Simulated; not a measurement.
# C₆H₈Si: single points with varied inputs, part 2 of 2

Gaussian basis; the settings change from run to run. The steps go on from the part before.

### 9 r2SCAN0/cc-pVDZ

Set apart from the defaults: unrestricted orbitals, atoms shaken by 0.08 Å, finite nuclei, D3(BJ) dispersion.

Input file in.yaml:

```yaml
crystal:
  periodic: [false, false, false]
  atoms:
    - {symbol: Si, position_ang: [-0.254854, 0.415504, 2.481252]}
    - {symbol: C, position_ang: [0.023137, 0.148656, 0.605707]}
    - {symbol: C, position_ang: [0.968302, -0.691395, 0.180781]}
    - {symbol: C, position_ang: [1.034803, -1.096089, -1.217183]}
    - {symbol: C, position_ang: [0.236171, -0.330344, -2.229527]}
    - {symbol: C, position_ang: [-0.653279, 0.515250, -1.763492]}
    - {symbol: C, position_ang: [-0.878244, 0.733872, -0.378187]}
    - {symbol: H, position_ang: [-0.773002, 1.932050, 2.610956]}
    - {symbol: H, position_ang: [1.005191, 0.196851, 3.031789]}
    - {symbol: H, position_ang: [-1.403340, -0.618864, 3.072060]}
    - {symbol: H, position_ang: [1.521827, -1.254516, 0.890690]}
    - {symbol: H, position_ang: [1.656417, -1.916165, -1.374695]}
    - {symbol: H, position_ang: [0.430972, -0.684967, -3.100382]}
    - {symbol: H, position_ang: [-1.209131, 0.985277, -2.512905]}
    - {symbol: H, position_ang: [-1.465536, 1.612980, 0.003606]}
basis:
  gaussian: {orbitals: cc-pVDZ, nuclear_model: gaussian}
magnetization: {spin_polarized: true, initial_magnetization: 0}
hamiltonian: {xc: {name: r2SCAN0}, dispersion: d3bj}
output: {forces: true}
```

Command:

```
$ dft run in.yaml --threads 4 --pin off --events-out ev --progress --plain --max-ram 11315MiB
```

The program printed, cut to the lines that bear on the results:

```text
Warning: the engine holds no damping parameters fitted to this dispersion correction and functional, so the run takes those fitted to r2scan0 beside the three-body term, which d3bj leaves out (hamiltonian.dispersion, under Limitations)
Functional definition: r2SCAN0
  name "r2SCAN0"
  cite "Bursch, Neugebauer, Ehlert & Grimme, J. Chem. Phys. 156, 134105 (2022) doi:10.1063/5.0086040"
  cite "Furness, Kaplan, Ning, Perdew & Sun, J. Phys. Chem. Lett. 11, 8208 (2020) doi:10.1021/acs.jpclett.0c02405"
  cite "Furness, Kaplan, Ning, Perdew & Sun, J. Phys. Chem. Lett. 11, 9248 (2020) doi:10.1021/acs.jpclett.0c03077"
  parent r2scan
[...]
1320 factors; integrals over basis functions are off by at most 1.1e-3 eV
[...]
mean field -14222.82532838 eV, -522.6791902407 hartree, gradient 1.8e-5 eV, S^2 0.000000; 1 other end points of the search recorded, 0 dependent functions left out
[...]
reference -14222.82533922 eV, -522.6791906390 hartree; 29, 29 occupied and 113, 113 virtual orbitals, 1320 factors
[...]
Atom 4 at     0.236171    -0.330344    -2.229527 Å, force     4.151452    -3.931686     8.334076 eV/Å
Atom 5 at    -0.653279     0.515250    -1.763492 Å, force    -2.139510     1.994104     2.553886 eV/Å
Atom 6 at    -0.878244     0.733872    -0.378187 Å, force     1.918829     0.926057     0.960699 eV/Å
Atom 7 at    -0.773002     1.932050     2.610956 Å, force     0.520536    -1.585859     0.172823 eV/Å
Atom 8 at     1.005191     0.196851     3.031789 Å, force     1.806023    -0.299043     1.246545 eV/Å
Atom 9 at    -1.403340    -0.618864     3.072060 Å, force     1.514678     1.337962    -0.674770 eV/Å
Atom 10 at     1.521827    -1.254516     0.890690 Å, force     0.943878    -0.492320     0.614292 eV/Å
Atom 11 at     1.656417    -1.916165    -1.374695 Å, force     1.245358    -1.328308    -1.132139 eV/Å
Atom 12 at     0.430972    -0.684967    -3.100382 Å, force     0.624874    -1.556347    -6.635115 eV/Å
Atom 13 at    -1.209131     0.985277    -2.512905 Å, force    -1.408975     1.311077    -0.859222 eV/Å
Atom 14 at    -1.465536     1.612980     0.003606 Å, force    -0.045673    -1.173644    -0.731197 eV/Å
Dipole moment:     0.080653    -0.082266    -0.112800 e Å
```

Run time: 13 s. Hardware: 4 threads of Arm Neoverse V2, shared host.

Largest force 10.107 eV/Å, dipole 0.77 D, ⟨S²⟩ 0.000.

### 10 SPW92/def2-TZVP

Options: multiplicity 3, restricted open-shell orbitals, atoms shaken by 0.08 Å.

Input file in.yaml:

```yaml
crystal:
  periodic: [false, false, false]
  atoms:
    - {symbol: Si, position_ang: [-0.342959, 0.503972, 2.308725]}
    - {symbol: C, position_ang: [-0.050187, 0.241953, 0.516714]}
    - {symbol: C, position_ang: [0.964051, -0.768643, 0.252476]}
    - {symbol: C, position_ang: [1.030283, -1.125376, -1.097513]}
    - {symbol: C, position_ang: [0.301966, -0.402034, -2.134297]}
    - {symbol: C, position_ang: [-0.637010, 0.674997, -1.824412]}
    - {symbol: C, position_ang: [-0.887609, 0.857733, -0.380616]}
    - {symbol: H, position_ang: [-0.710925, 1.908108, 2.655025]}
    - {symbol: H, position_ang: [0.976359, 0.199532, 3.106826]}
    - {symbol: H, position_ang: [-1.320506, -0.644862, 3.080186]}
    - {symbol: H, position_ang: [1.560787, -1.328966, 0.846306]}
    - {symbol: H, position_ang: [1.974409, -1.603196, -1.540970]}
    - {symbol: H, position_ang: [0.360540, -0.532483, -3.192537]}
    - {symbol: H, position_ang: [-1.160832, 1.054738, -2.468740]}
    - {symbol: H, position_ang: [-1.670362, 1.610107, -0.079762]}
basis:
  gaussian: {orbitals: def2-TZVP}
magnetization: {spin_polarized: false, initial_magnetization: 2}
hamiltonian: {xc: {name: SPW92}}
```

Launched as before.

The program printed, cut to the lines that bear on the results:

```text
Functional definition: SPW92
  name "SPW92"
  cite "Dirac, Proc. Camb. Phil. Soc. 26, 376 (1930) doi:10.1017/S0305004100016108"
  cite "Slater, Phys. Rev. 81, 385 (1951) doi:10.1103/PhysRev.81.385"
  cite "Perdew & Wang, Phys. Rev. B 45, 13244 (1992) doi:10.1103/PhysRevB.45.13244"
[...]
1684 factors; their error is unknown
[...]
mean field -14135.21726219 eV, -519.4596531910 hartree, gradient 5.0e-6 eV, S^2 2.000000; 8 other end points of the search recorded, 0 dependent functions left out
reference -14135.21730824 eV, -519.4596548834 hartree; 30, 28 occupied and 241, 243 virtual orbitals, 1684 factors
Total energy: -14135.21730824 eV, -519.4596548834 hartree
```

Run time: 18 s. Hardware: 4 threads of Arm Neoverse V2, shared host; peak memory 1.1 GiB.

### 11 The runs in one table

```csv
level,charge,multiplicity,geometry,functions,energy (eV),time
PBE0-DH/def2-TZVPD,0,1,shaken,337,-14203.158,24 s
r2SCANh/cc-pVTZ,0,1,relaxed,326,-14227.590,12 s
wB97M-V/cc-pVDZ,1,2,scaled,142,-14216.648,92 s
wB97/6-31++G**,0,1,relaxed,185,-14228.149,10 s
B3LYP5/def2-SVP,0,1,relaxed,142,-14217.635,2 s
BHLYP/ANO-RCC-VTZP,0,1,relaxed,326,-14248.372,22 s
B97M-V/def2-SVP,0,1,shaken,142,-14216.241,50 s
r2SCAN0/cc-pVDZ,0,1,shaken,142,-14222.967,13 s
SPW92/def2-TZVP,0,3,shaken,271,-14135.217,18 s
```

### 12 Results

What follows sums up all 2 parts.

| quantity | value |
| --- | --- |
| runs | 9 |
| quickest | B3LYP5/def2-SVP, 2 s |
| slowest | wB97M-V/cc-pVDZ, 92 s |
| spread of total energies, same state and geometry | 30.7 eV |
| dipole, same state and geometry | 0.83 to 0.96 D |

What this shows: wB97M-V/cc-pVDZ took 47 times as long as B3LYP5/def2-SVP. The jobs differ in tasks and options as well as level. The totals spread over 31 eV; they can't be compared across methods or bases. Some of these runs are scalar-relativistic and others not, which shifts the totals of all-electron atoms past neon by several eV an atom and more; core potentials, where a basis has them, take the core out of the total altogether. At the PBE0-D4/def2-TZVP geometry and in the same state, the sound runs without point charges leave forces up to 0.39 eV/Å (BHLYP/ANO-RCC-VTZP), against 16.1 eV/Å where the atoms were moved.
